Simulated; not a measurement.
# InGa3N4: the cost of one run

Computed with an electronic-structure code (DFT PBEsol, scalar-relativistic, plane waves, PAW, unless a step's input says otherwise).

### 1 Starting point

It takes space group P3m1 (No. 156, trigonal). The conventional cell has a = 3.306 Å, b = 3.306 Å, c = 10.825 Å, α = 90.00°, β = 90.00°, γ = 120.00°. In (site symmetry 3m) is surrounded by 4 N at 2.10 to 2.20 Å. Ga (site symmetry 3m) has 4 N at 1.94 to 2.01 Å in its first shell of neighbours. Around Ga (site symmetry 3m) lie 4 N at 1.97 to 2.01 Å. N (site symmetry 3m) is surrounded by 1 Ga at 1.94 Å and 3 In at 2.10 Å. N (site symmetry 3m) is surrounded by 4 Ga at 1.97 to 2.01 Å. N (site symmetry 3m) has 3 Ga at 2.01 Å and 1 In at 2.20 Å in its first shell of neighbours.

Structure file:

```cif
data_structure
_symmetry_space_group_name_H-M 'P 1'
_symmetry_Int_Tables_number 1
_cell_length_a 3.3056
_cell_length_b 3.3056
_cell_length_c 10.8252
_cell_angle_alpha 90.000
_cell_angle_beta 90.000
_cell_angle_gamma 120.000
_cell_volume 102.44
loop_
_atom_site_label
_atom_site_type_symbol
_atom_site_fract_x
_atom_site_fract_y
_atom_site_fract_z
_atom_site_occupancy
In1 In 0.00000 0.00000 0.99853 1
Ga1 Ga 0.66667 0.33333 0.25949 1
Ga2 Ga 0.66667 0.33333 0.73801 1
Ga3 Ga 0.00000 0.00000 0.49822 1
N1 N 0.66667 0.33333 0.07996 1
N2 N 0.66667 0.33333 0.55597 1
N3 N 0.00000 0.00000 0.31644 1
N4 N 0.00000 0.00000 0.79518 1
```

It goes back to an entry of the Materials Project, which need not be the stable form.

The cell is taken as given, not relaxed at this level.

### 2 The reference cell

Reference values: F = -18271.8909 eV; pressure -5.62 GPa; largest force 0.099 eV/Å; gap on the mesh 0.54 eV. It was computed beforehand with the settings of the runs below.

### 3 Setting up rattled cells

All atoms are moved at random with no net shift, in some cells together with a random strain.

### 4 Point rms move = 0.392 Å

Input file input.yaml:

```yaml
crystal:
  lattice:
    - [3.3056061984, 0.0, 0.0]
    - [-1.6528030992, 2.8627389427, 0.0]
    - [0.0, 0.0, 10.825164]
  atoms:
    - { symbol: In, position: [-0.034872299, -0.1506772852, 0.9654573593] }
    - { symbol: Ga, position: [0.5048415648, 0.3104947802, 0.2526713114] }
    - { symbol: Ga, position: [0.5761909819, 0.2910055405, 0.732120156] }
    - { symbol: Ga, position: [0.046940312, 0.1130471081, 0.4958203734] }
    - { symbol: "N", position: [0.7715166492, 0.4416677026, 0.0988361163] }
    - { symbol: "N", position: [0.7864703368, 0.3595251912, 0.5481676696] }
    - { symbol: "N", position: [-0.0088313399, 0.0296201393, 0.3363954887] }
    - { symbol: "N", position: [0.0244104609, -0.0613498434, 0.8123325252] }
basis:
  ecutwfc: 420
kpoints:
  mp_grid: { grid: [12, 12, 4] }
hamiltonian:
  xc: pbesol
scf:
  occupations: { method: gaussian, width: 0.05 }
output:
  forces: true
  stress: true
  eigenvalues: true
```

The run is started by

```sh
$ dft run input.yaml --threads 2 --pin off --max-ram 5120MiB --backend cpu --events-out ev --progress --plain --runs-dir out
```

What time and memory should one allow on 2 threads of Arm Neoverse V1, shared host?

About 63 s, with a peak of 1.1 GiB.
